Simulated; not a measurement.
# KFeO2: further runs on a relaxed guess

The task, for KFeO2: see whether it has a gap, which orbitals make up the states near it and how charge is shared, tighten the relaxation and test it by its phonons.

Method: DFT PBE, scalar-relativistic, plane waves, PAW.

1 further run of the same task is left out (it didn't finish).

### Step 1. The starting structure

It takes space group Pmmm (No. 47, orthorhombic). Conventional cell: a = 2.795 Å, b = 4.016 Å, c = 5.906 Å, α = 90.00°, β = 90.00°, γ = 90.00°. K (site symmetry mmm) is surrounded by 4 O at 2.65 Å and 2 K at 2.79 Å. Fe (site symmetry mmm) is surrounded by 4 O at 1.86 Å. 

As a file:

```xyz
4
Lattice="2.7948 0.0000 0.0000 0.0000 4.0159 0.0000 0.0000 0.0000 5.9060" Properties=species:S:1:pos:R:3 pbc="T T T"
K     1.3974    2.0079    2.9530
Fe    0.0000    0.0000    0.0000
O     1.3974    0.0000    1.2245
O     1.3974    0.0000    4.6815
```

It is the end of an earlier relaxation with the same method, from a database cell with other species swapped in; it is a trial structure. At a tolerance of 0.05 Å it has space group Pmmm (No. 47); it has 16.57 Å³/atom, an uncorrected energy of -1.32 eV/atom over the elements.

### Step 2. Electronic structure at the relaxed geometry

Contents of input.yaml:

```yaml
crystal:
  lattice:
    - [2.7948218238, 0.0, 0.0]
    - [0.0, 4.0158723051, 0.0]
    - [0.0, 0.0, 5.9060461594]
  atoms:
    - { symbol: K, position: [0.5, 0.5, 0.5] }
    - { symbol: Fe, position: [0.0, 0.0, 0.0], spin: 2.64 }
    - { symbol: O, position: [0.5, 0.0, 0.2073369545], spin: 0.14 }
    - { symbol: O, position: [0.5, 0.0, 0.7926630455], spin: 0.14 }
basis:
  ecutwfc: 420
kpoints:
  mp_grid: { grid: [16, 12, 8] }
  band_path:
    path:
      - [[0.0, 0.0, 0.0], [0.5, 0.0, 0.0], [0.5, 0.5, 0.0], [0.0, 0.5, 0.0], [0.0, 0.0, 0.0], [0.0, 0.0, 0.5], [0.5, 0.0, 0.5], [0.5, 0.5, 0.5], [0.0, 0.5, 0.5], [0.0, 0.0, 0.5]]
      - [[0.5, 0.0, 0.0], [0.5, 0.0, 0.5]]
      - [[0.0, 0.5, 0.0], [0.0, 0.5, 0.5]]
      - [[0.5, 0.5, 0.0], [0.5, 0.5, 0.5]]
    npoints: 14
hamiltonian:
  xc: pbe
scf:
  occupations: { method: gaussian, width: 0.1 }
  n_extra_bands: 10
output:
  forces: true
  stress: true
  eigenvalues: true
  populations: true
  dos: { projected: true, de: 0.02, nscf_kmesh: { grid: [20, 15, 10] } }
  bader: true
  write_density: true
  write_potential: true
  elf: true
  volumetric_format: npy
magnetization:
  spin_polarized: true
checkpoint:
  read: start.run
  write: ck
  compress: false
  write_wavefunctions: false
  write_every: 100000
```

Launch:

```bash
$ dft run input.yaml --threads 1 --pin off --max-ram 2560MiB --backend cpu --events-out ev --progress --plain --runs-dir out
```

Log:

```text
Warning: checkpoint.read: spin seed differs: saved 9b24afc93540…, current 28d3569c9390…; the loaded state replaces the seed-built initial guess (but the starting_ns of a DFT+U solve that opens without the state's occupation matrices), so the run may converge into the producing seed's basin, or, where the symmetry group that follows from this deck's starting moments and starting_ns does not hold the saved magnetisation, lose that magnetisation at its first build. Where atoms have moved since the state was saved, this difference can also decide whether moments are moved with them. A self-consistent run of this deck without the state starts from its starting moments and, under a DFT+U term, its starting_ns
Warning: RAYON_NUM_THREADS=1 ignored (pool sized by the plan → 1); use --threads N
scf.n_extra_bands = 10 over 19 filled bands (N_el = 37.0): the run solves 29 bands
Engine: dft, x86_64-unknown-linux-gnu
Pseudopotentials: kind: paw
Pseudopotential: K, paw, valence charge 9, recommended cutoff 420 eV (normal), K.paw
Pseudopotential: Fe, paw, valence charge 16, recommended cutoff 420 eV (normal), Fe.paw
Pseudopotential: O, paw, valence charge 6, recommended cutoff 420 eV (normal), O.paw
Functional definition: PBE
  parameter kappa = 0.804
  parameter beta = 0.06672455060314922
  exchange = pbe_x(kappa = kappa, mu = beta*pi^2/3)
  correlation = pbe_c(beta = beta)
Crystal: 4 atoms, lattice volume = 66.287 Å³
Basis set: ecut = 420 eV, 1295 PW (Γ), exchange–correlation on 40×54×80 points (8 copies of the dense FFT grid, shifted against one another)
Bands: 29, of which v1, the nominal top of the filled ones, is band 19 counted from 1 (18 counted from 0)
Symmetry: 8 space group operations
Space group: Pmmm (ITA 47), of the structure as read, at distance tolerance 4.0e-5 Å
Magnetic group: BNS 47.249 (UNI 347), of the structure as read, at distance tolerance 4.0e-5 Å
k-points: 315 of 1536
Non-local potential: K, projectors of the file, l = 0: 3, l = 1: 2, l = 2: 2
Non-local potential: Fe, projectors of the file, l = 0: 3, l = 1: 2, l = 2: 3, l = 3: 1
Non-local potential: O, projectors of the file, l = 0: 2, l = 1: 2, l = 2: 1
PAW form: soft (Blöchl's): semilocal exchange-correlation on the pseudo side does not see the compensation charge
PAW one-centre angular grid: K, 110 points (default); XC on 64 Gauss nodes
PAW one-centre angular grid: Fe, 590 points (default); XC on 64 Gauss nodes
PAW one-centre angular grid: O, 110 points (default); XC on 64 Gauss nodes
Initial density: read from a saved state, or passed on in memory by an earlier SCF of this step, an earlier step, the calling program or the single point that the run made first
Stability of the state it starts from, as read at its close in the collinear treatment: not read negative (Ritz values of 1 − χ₀K, real part plus size of imaginary part, from 0.96 to 1.0, by its mixing steps under the symmetry group of the SCF that read it); its run was given moments
Starting moments: Σ|m| = 2.92 μB on 3 of 4 sites; this step starts from the density that it was given
Initial wavefunctions: pseudopotential atomic-orbital guess
Functional: x = pbe(κ = 0.804, μ = 0.2195149727645171), c = pbe(β = 0.06672455060314922)
iter 1 solved again at ethr=2.87e-7 eV; its pass at ethr=3.10e-3 eV (dr2=1.06e-4 eV) is discarded
SCF iter   1: F=—  HF=-7153.470815 eV  |F-HF|=—  |Δ(HF+E_count)|=         —  Δρ=3.69e-7 (↑2.46e-7 ↓3.69e-7)  dr2=1.26e-10  dr2_m=1.89e-11  M=3.000 μB ∫|m|=3.084 μB  β_m=0.30  ethr=2.87e-7  ⟨swp⟩=3.0  Hψ=129584  notcnv=0
eigensolver tolerance schedule: the retry pair's looser diagonalisation over-reported the residual by 840914.42 of it (diagonalisation noise at an unbounded share of the residual, at the tolerance the schedule requests for it); recorded, not acted on — ethr = c·dr2/N_el stays at c = 1.0e-1
preconditioner: auto → none  [metal: Δε(μ)=0.008 eV  Ē_g=14.078 eV  σ=0.100 eV  W_gap=0.05  n_scr=12 (ndim 8)  ℏωp=23.7 eV  f_vac=0.153  D(μ)=0.52/eV (n_scr^D=2)]
SCF iter   2: F=—  HF=-7153.470816 eV  |F-HF|=—  |Δ(HF+E_count)|=   1.01e-6  Δρ=2.89e-7 (↑2.14e-7 ↓2.89e-7)  dr2=1.68e-10  dr2_m=1.63e-12  M=3.000 μB ∫|m|=3.084 μB  β_m=0.30  ethr=1.00e-12  ⟨swp⟩=10.0  Hψ=113219  notcnv=0
SCF iter   3: F=-7153.470816 eV  HF=-7153.470816 eV  |F-HF|=1.82e-12  |Δ(HF+E_count)|=  1.82e-11  Δρ=9.65e-8 (↑7.82e-8 ↓9.65e-8)  dr2=9.08e-12  dr2_m=5.31e-13  M=3.000 μB ∫|m|=3.084 μB  ethr=1.00e-12  ⟨swp⟩=4.0  Hψ=68457  notcnv=0
SCF 1 converged in 3 iterations: F = -7153.470816 eV  dr2 = 9.08e-12
NSCF: frozen V_eff on 172 k-points
NSCF: frozen V_eff on 528 k-points
SCF converged after 3 iterations
Magnetization: 3.0000 μB (20.0000 up, 17.0000 down)
Absolute magnetization: 3.0864 μB (∫|ρ↑−ρ↓|, with the PAW one-centre terms)
Spin contamination: 0.0251 ħ² per cell (⟨S²⟩ above its minimum at these occupations)
Per-site moments (μB) at R_I (Å): [(0.004215307594065958, 1.0928880386761946), (2.395712580414328, 0.7664355949582564), (0.12341265934527, 0.7664355949582564), (0.12341265934527011, 0.7664355949582564)]
Free energy (F): -7153.470816 eV
Harris-Foulkes:  -7153.470816 eV  (|F-HF|=1.82e-12)
Internal energy: -7153.468231 eV  (E = F + TS)
E sigma→0 (E₀):  -7153.469523 eV
Entropy (-TS):   -0.002585 eV (-0.646 meV/atom)
Fermi energy:    6.744207 eV
--- Per-component energies (eV) ---
  E_band       = -530.520738
  E_kinetic    = 947.111014
  E_local      = -5099.263143  (includes V_loc(G=0)·N_el)
  E_nonlocal   = 328.289495
  E_hartree    = 2095.402893
  E_xc         = -398.931180
  E_vxc        = -502.581856  (∫ρ·V_xc dr)
  E_paw        = -2462.147756  (= ΣΔE_a)
  E_vpaw       = -394.887427  (= ΣTr[D̂ρ^β])
  E_aug_tail   = 0.005582  (compensation charges beyond the density's cutoff)
  E_ewald      = -2563.935137
  E_smearing   = -0.002585  (= −TS)
  E_closure    = -0.000000  (closes the sum)
  Σ components = -7153.470816   (vs F -7153.470816, Δ=0.00e0)
--- Forces (eV/Å), atoms counted from 1 ---
  atom   1  K     -0.00000000     0.00000000     0.00000000
  atom   2  Fe    -0.00000000     0.00000000     0.00000000
  atom   3  O      0.00000000     0.00000000    -0.00009841
  atom   4  O      0.00000000     0.00000000     0.00009841
  max |Σ_I F_I| component: 6.31e-30 eV/Å
--- Stress (GPa, compression-positive) ---
        0.003418       0.000000       0.000000
        0.000000       0.013731       0.000000
        0.000000       0.000000       0.001446
  P = ⅓ Tr σ = 0.0062 GPa (0.062 kbar)
--- Band table (eV; the first three rows and the last of 630) ---
  k-point 0 ↑: bands = ["-82.8872", "-49.2721", "-49.1831", "-48.2012", "-24.0496", "-12.3837", "-11.3199", "-7.3058", "-7.2327", "-6.4479", "-0.1696", "0.6608", "1.8847", "3.0264", "3.8703", "3.8969", "4.1570", "4.5083", "4.5642", "5.6038", "8.7408", "9.1406", "11.3942", "12.6125", "13.1769", "15.3600", "16.4168", "16.4364", "17.1692"]
  k-point 1 ↑: bands = ["-82.8872", "-49.2721", "-49.1831", "-48.2012", "-24.0496", "-12.3902", "-11.3097", "-7.3058", "-7.2424", "-6.4480", "-0.1282", "0.6608", "1.9016", "2.9901", "3.8703", "3.8894", "4.1573", "4.3475", "4.6539", "5.6316", "8.7395", "9.2422", "11.3460", "12.5334", "13.1231", "15.3256", "16.4273", "16.7377", "17.1656"]
  k-point 2 ↑: bands = ["-82.8872", "-49.2721", "-49.1831", "-48.2012", "-24.0495", "-12.4055", "-11.2855", "-7.3057", "-7.2659", "-6.4480", "-0.0236", "0.6609", "1.9470", "2.8998", "3.8443", "3.8703", "4.1395", "4.1587", "4.7208", "5.6972", "8.7366", "9.5103", "11.1646", "12.3471", "13.0898", "15.2454", "16.4498", "17.1568", "17.2947"]
  k-point 314 ↓: bands = ["-79.7564", "-46.2634", "-46.1734", "-45.1557", "-23.5899", "-11.1895", "-11.1869", "-8.7800", "-7.0285", "-6.9320", "0.7711", "2.1477", "2.7208", "2.7697", "2.9334", "4.3031", "6.6074", "6.7880", "7.4853", "8.3259", "9.3615", "9.9796", "11.0850", "14.4364", "15.5261", "15.5310", "15.9644", "16.5727", "17.4949"]
--- Löwdin populations: 4 sites ---
  site symbol       q [e]    m [muB]
     0      K      8.1882    -0.0041
     1     Fe     14.9445     2.6194
     2      O      6.8392     0.1863
     3      O      6.8392     0.1863
  spilling = 0.005103 (of n_electrons = 37.000000)
--- Bader charges: 4 sites ---
  site symbol  charge [e]  shift [e]    m [muB]
     0      K      0.8457     0.0000     0.0065
     1     Fe      1.3702     0.0049     2.6713
     2      O     -1.1080     0.0024     0.1611
     3      O     -1.1080     0.0024     0.1611
  estimated error of the sums over rays = 2.7e-4 e
```

It took 2.9 min on 1 thread of Intel Xeon Platinum 8259CL at 2.50GHz (Skylake/Cascade Lake), shared host; peak memory 1 GiB.

start.run is the saved state of the run that this one goes on from.

By site:

| atom | moment in the atom's sphere (μB) | Löwdin electrons | Bader charge (e) | Bader volume (Å³) |
| --- | --- | --- | --- | --- |
| K1 | 0.00 | 8.19 | +0.85 | 18.8 |
| Fe2 | 2.40 | 14.94 | +1.37 | 14.5 |
| O3 | 0.12 | 6.84 | -1.11 | 16.5 |
| O4 | 0.12 | 6.84 | -1.11 | 16.5 |

The Löwdin counts miss 0.19 of the 37 electrons, which the atomic orbitals do not span, so they are no charges.

bands.tsv at the labelled points (eV, zero at the Fermi level; the bands nearest the Fermi level):

```
point  band 16 dn  band 19 up  band 20 up  band 17 dn  band 18 dn  band 19 dn  band 21 up  band 20 dn
    Γ       -2.10       -2.18       -1.14       -1.45        0.10        0.67        2.00        1.50
    X       -2.28       -1.84       -0.82       -0.66        0.18        0.62        1.51        1.60
    S       -2.15       -1.40       -1.05       -0.17       -0.02        0.73        1.43        1.46
    Y       -2.31       -1.35       -1.01       -0.41        0.50        0.63        2.01        1.58
    Γ       -2.10       -2.18       -1.14       -1.45        0.10        0.67        2.00        1.50
    Z       -2.47       -1.97       -0.96       -1.35        0.29        0.67        1.99        1.59
    U       -2.02       -1.88       -1.00       -0.70        0.16        0.62        1.17        1.47
    R       -2.44       -1.36       -0.87       -0.14        0.04        0.74        1.35        1.58
    T       -2.45       -1.28       -1.21       -0.42        0.58        0.63        1.97        1.49
    Z       -2.47       -1.97       -0.96       -1.35        0.29        0.67        1.99        1.59
    X       -2.28       -1.84       -0.82       -0.66        0.18        0.62        1.51        1.60
    U       -2.02       -1.88       -1.00       -0.70        0.16        0.62        1.17        1.47
    Y       -2.31       -1.35       -1.01       -0.41        0.50        0.63        2.01        1.58
    T       -2.45       -1.28       -1.21       -0.42        0.58        0.63        1.97        1.49
    S       -2.15       -1.40       -1.05       -0.17       -0.02        0.73        1.43        1.46
    R       -2.44       -1.36       -0.87       -0.14        0.04        0.74        1.35        1.58
```

Counts of states by energy window (eV from the Fermi level), total and by projection:

| from | to | total | Fe 3d | O 2p |
| --- | --- | --- | --- | --- |
| -6 | -5 | 2.93 | 0.98 | 1.79 |
| -5 | -4 | 3.14 | 0.78 | 2.18 |
| -4 | -3 | 2.57 | 0.68 | 1.79 |
| -3 | -2 | 3.74 | 1.13 | 2.47 |
| -2 | -1 | 2.37 | 1.31 | 0.89 |
| -1 | 0 | 0.96 | 0.76 | 0.09 |
| 0 | 1 | 2.17 | 1.78 | 0.32 |
| 1 | 2 | 1.81 | 1.08 | 0.65 |
| 2 | 3 | 0.97 | 0.49 | 0.33 |
| 3 | 4 | 0.87 | 0.08 | 0.11 |
| 4 | 5 | 1.89 | 0.07 | 0.11 |
| 5 | 6 | 1.75 | 0.02 | 0.05 |

Below -6 eV lie 21 or so more states.

Density in a lattice plane of the grid's cell (edges 2.79 and 5.91 Å, at 0.000 of the third edge), which holds Fe and O.

Values in e/Å³, 12 rows by 6 columns:
```
 8.72  2.75  0.89  1.21  0.89  2.75
 0.35  0.60  2.93  6.26  2.93  0.60
 0.12  0.38  2.65  6.29  2.65  0.38
 0.04  0.12  0.49  0.92  0.49  0.12
 0.02  0.03  0.08  0.11  0.08  0.03
 0.01  0.01  0.02  0.03  0.02  0.01
 0.02  0.03  0.08  0.11  0.08  0.03
 0.04  0.12  0.49  0.92  0.49  0.12
 0.12  0.38  2.65  6.29  2.65  0.38
 0.35  0.60  2.93  6.26  2.93  0.60
 8.72  2.75  0.89  1.21  0.89  2.75
35.53  9.87  0.63  0.32  0.63  9.87
```
Columns run along the first of these edges and rows up along the second, over one cell in 6 and 12 even steps from the bottom left corner. Atoms in the plane (fractional): Fe at (0.00, 0.00), O at (0.50, 0.21), O at (0.50, 0.79).

ELF in the same plane.

Ten even steps from '0' (0.00) to '9' (0.89):
```
875223432257
542368886324
113687678631
015885258851
015887678851
014799999741
002578887520
001245554210
000001110000
000000000000
000001110000
001245554210
002578887520
014799999741
015887678851
015885258851
113687678631
542368886324
875223432257
997311111379
```
Columns run along the first of these edges and rows up along the second, over one cell in 12 and 20 even steps from the bottom left corner. Atoms in the plane (fractional): Fe at (0.00, 0.00), O at (0.50, 0.21), O at (0.50, 0.79).

Both are smooth fields of the valence electrons: close to the nuclei they are not physical.

Spin density (up less down) in a lattice plane of the grid's cell (edges 2.79 and 5.91 Å, at 0.000 of the third edge), which holds Fe and O.

Values in e/Å³, 12 rows by 6 columns:
```
 1.79  0.14  0.02 -0.02  0.02  0.14
 0.09  0.02 -0.01  0.01 -0.01  0.02
 0.00 -0.01 -0.01  0.15 -0.01 -0.01
 0.00  0.00  0.00  0.01  0.00  0.00
 0.00  0.00  0.00  0.00  0.00  0.00
 0.00  0.00  0.00  0.00  0.00  0.00
 0.00  0.00  0.00  0.00  0.00  0.00
 0.00  0.00  0.00  0.01  0.00  0.00
 0.00 -0.01 -0.01  0.15 -0.01 -0.01
 0.09  0.02 -0.01  0.01 -0.01  0.02
 1.79  0.14  0.02 -0.02  0.02  0.14
 7.01  1.86  0.12  0.00  0.12  1.86
```
Columns run along the first of these edges and rows up along the second, over one cell in 6 and 12 even steps from the bottom left corner. Atoms in the plane (fractional): Fe at (0.00, 0.00), O at (0.50, 0.21), O at (0.50, 0.79).

Outside the cores ELF peaks at 0.86 in the shell around O, 0.7 Å from O.

(Continued in part 2 of 4.)
